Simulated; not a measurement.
A first try at a formation energy from the elements of Tc3Ge and its elements, using the program, Python API.

`formation_tc3ge.py`
```python
"""Formation energy of Tc3Ge from the elements, after relaxing cells and atoms."""

from collections import Counter
from dataclasses import dataclass
import warnings

import dft as az
import numpy as np


@dataclass
class RunConfig:
    xc: str = "r2scan"
    cutoff: int = 600
    kspacing: float = 0.15
    smearing: str = "fermi_dirac"
    width_ev: float = 0.05


settings = RunConfig()


def run_phase(name, crystal):
    calc = (
        crystal.calculation()
        .functional(settings.xc)
        .basis(settings.cutoff)  # cutoff of the orbital basis
        .kpoints(spacing=settings.kspacing)  # sampling of the Brillouin zone
        .occupations(settings.smearing, width=settings.width_ev)  # fractional filling near the Fermi level
        .stress()
    )
    calc = calc.relax(force_tolerance=0.01, max_steps=30, cell=True)
    return calc.run(threads=1)


def counts(outcome):
    return Counter(site.symbol for site in outcome.lattice.sites)

def formation_energy(outcome, mu):
    n = counts(outcome)
    return (outcome.report["energy_sigma0_ev"] - sum(k * mu[element] for element, k in n.items())) / sum(n.values())


def volume_per_atom(outcome):
    return abs(np.linalg.det(outcome.lattice.cell_ang)) / len(outcome.lattice.sites)


def main() -> None:
    warnings.simplefilter("ignore", az.DeckWarning)

    phases = {}
    tc3ge = (
        az.Lattice.from_parameters(4.32318, 4.32318, 4.32318, alpha=60.0, beta=60.0, gamma=60.0)
        .atom("Tc", (0.25, 0.25, 0.25))
        .atom("Tc", (0.75, 0.75, 0.75))
        .atom("Tc", (0.5, 0.5, 0.5))
        .atom("Ge", (0.0, 0.0, 0.0))
    )
    phases["Tc3Ge"] = tc3ge
    tc = (
        az.Lattice.from_parameters(2.74, 2.74, 4.398, alpha=90, beta=90, gamma=120)
        .space_group(194)
        .atom("Tc", (1 / 3, 2 / 3, 0.25))
    )
    phases["Tc"] = tc
    ge = (
        az.Lattice.fcc(5.65782)
        .space_group(227, origin_choice=1)
        .atom("si2", (0.0, 0.0, 0.5))
        .primitive()
    )
    phases["Ge"] = ge

    done = {}
    for name, crystal in phases.items():
        done[name] = run_phase(name, crystal)
        print(f"{name}: {done[name].report['energy_sigma0_ev']:.4f} eV, {len(done[name].lattice.sites)} atoms")

    # energy of one atom in its reference phase
    references = {"Tc": "Tc", "Ge": "Ge"}
    mu = {element: done[name].report["energy_sigma0_ev"] / len(done[name].lattice.sites) for element, name in references.items()}

    target = done["Tc3Ge"]
    heat = formation_energy(target, mu)
    n = counts(target)
    print("cell content:", dict(n), " volume", round(volume_per_atom(target), 3), "A^3/atom")
    print("formation energy", round(heat, 4), "eV/atom,", round(heat * sum(n.values()), 4), "eV per cell")
    print("bound against the elements" if heat < 0 else "unbound against the elements")


if __name__ == "__main__":
    main()
```

```console
$ python formation_tc3ge.py
Traceback (most recent call last):
  File "formation_tc3ge.py", line 92, in <module>
    main()
    ~~~~^^
  File "formation_tc3ge.py", line 69, in main
    .atom("si2", (0.0, 0.0, 0.5))
     ~~~~^^^^^^^^^^^^^^^^^^^^^^^^
  ...
dft.errors.InputError: .atom('si2'): `si2` is not an element symbol (H … Og, case-exact)
```
(Library frames cut from the traceback.)

Why does it end like this?

The fault: the element symbol isn't valid. The correction:

`formation_tc3ge.py`
```python
"""Formation energy of Tc3Ge from the elements, after relaxing cells and atoms."""

from collections import Counter
from dataclasses import dataclass
import warnings

import dft as az
import numpy as np


@dataclass
class RunConfig:
    xc: str = "r2scan"
    cutoff: int = 600
    kspacing: float = 0.15
    smearing: str = "fermi_dirac"
    width_ev: float = 0.05


settings = RunConfig()


def run_phase(name, crystal):
    calc = (
        crystal.calculation()
        .functional(settings.xc)
        .basis(settings.cutoff)  # cutoff of the orbital basis
        .kpoints(spacing=settings.kspacing)  # sampling of the Brillouin zone
        .occupations(settings.smearing, width=settings.width_ev)  # fractional filling near the Fermi level
        .stress()
    )
    calc = calc.relax(force_tolerance=0.01, max_steps=30, cell=True)
    return calc.run(threads=1)


def counts(outcome):
    return Counter(site.symbol for site in outcome.lattice.sites)

def formation_energy(outcome, mu):
    n = counts(outcome)
    return (outcome.report["energy_sigma0_ev"] - sum(k * mu[element] for element, k in n.items())) / sum(n.values())


def volume_per_atom(outcome):
    return abs(np.linalg.det(outcome.lattice.cell_ang)) / len(outcome.lattice.sites)


def main() -> None:
    warnings.simplefilter("ignore", az.DeckWarning)

    phases = {}
    tc3ge = (
        az.Lattice.from_parameters(4.32318, 4.32318, 4.32318, alpha=60.0, beta=60.0, gamma=60.0)
        .atom("Tc", (0.25, 0.25, 0.25))
        .atom("Tc", (0.75, 0.75, 0.75))
        .atom("Tc", (0.5, 0.5, 0.5))
        .atom("Ge", (0.0, 0.0, 0.0))
    )
    phases["Tc3Ge"] = tc3ge
    tc = (
        az.Lattice.from_parameters(2.74, 2.74, 4.398, alpha=90, beta=90, gamma=120)
        .space_group(194)
        .atom("Tc", (1 / 3, 2 / 3, 0.25))
    )
    phases["Tc"] = tc
    ge = (
        az.Lattice.fcc(5.65782)
        .space_group(227, origin_choice=1)
        .atom("Ge", (0.0, 0.0, 0.5))
        .primitive()
    )
    phases["Ge"] = ge

    done = {}
    for name, crystal in phases.items():
        done[name] = run_phase(name, crystal)
        print(f"{name}: {done[name].report['energy_sigma0_ev']:.4f} eV, {len(done[name].lattice.sites)} atoms")

    # energy of one atom in its reference phase
    references = {"Tc": "Tc", "Ge": "Ge"}
    mu = {element: done[name].report["energy_sigma0_ev"] / len(done[name].lattice.sites) for element, name in references.items()}

    target = done["Tc3Ge"]
    heat = formation_energy(target, mu)
    n = counts(target)
    print("cell content:", dict(n), " volume", round(volume_per_atom(target), 3), "A^3/atom")
    print("formation energy", round(heat, 4), "eV/atom,", round(heat * sum(n.values()), 4), "eV per cell")
    print("bound against the elements" if heat < 0 else "unbound against the elements")


if __name__ == "__main__":
    main()
```

The mended script runs so:

```console
$ python formation_tc3ge.py
Tc3Ge: -20531.4953 eV, 4 atoms
Tc: -10819.2074 eV, 2 atoms
Ge: -8605.8161 eV, 2 atoms
cell content: {<Element.TC: 'Tc'>: 3, <Element.GE: 'Ge'>: 1}  volume 14.154 A^3/atom
formation energy 0.056 eV/atom, 0.2239 eV per cell
unbound against the elements
```

What to keep in mind:
- Total energies depend on the potentials; only differences at equal settings carry meaning.
- The cells come from databases of deposited and of computed structures, and not all need be stable phases.
- The compound is the structure given, not necessarily its lowest; energies are at zero temperature, with no correction for gases. A semilocal functional's error on such energies is often 0.05 to 0.1 eV an atom, and 0.1 to 0.3 eV against gases such as O2 or F2.
- Timing: 3.4 min on 1 thread of Arm Neoverse V2, on a shared host, peak memory 0.76 GiB.
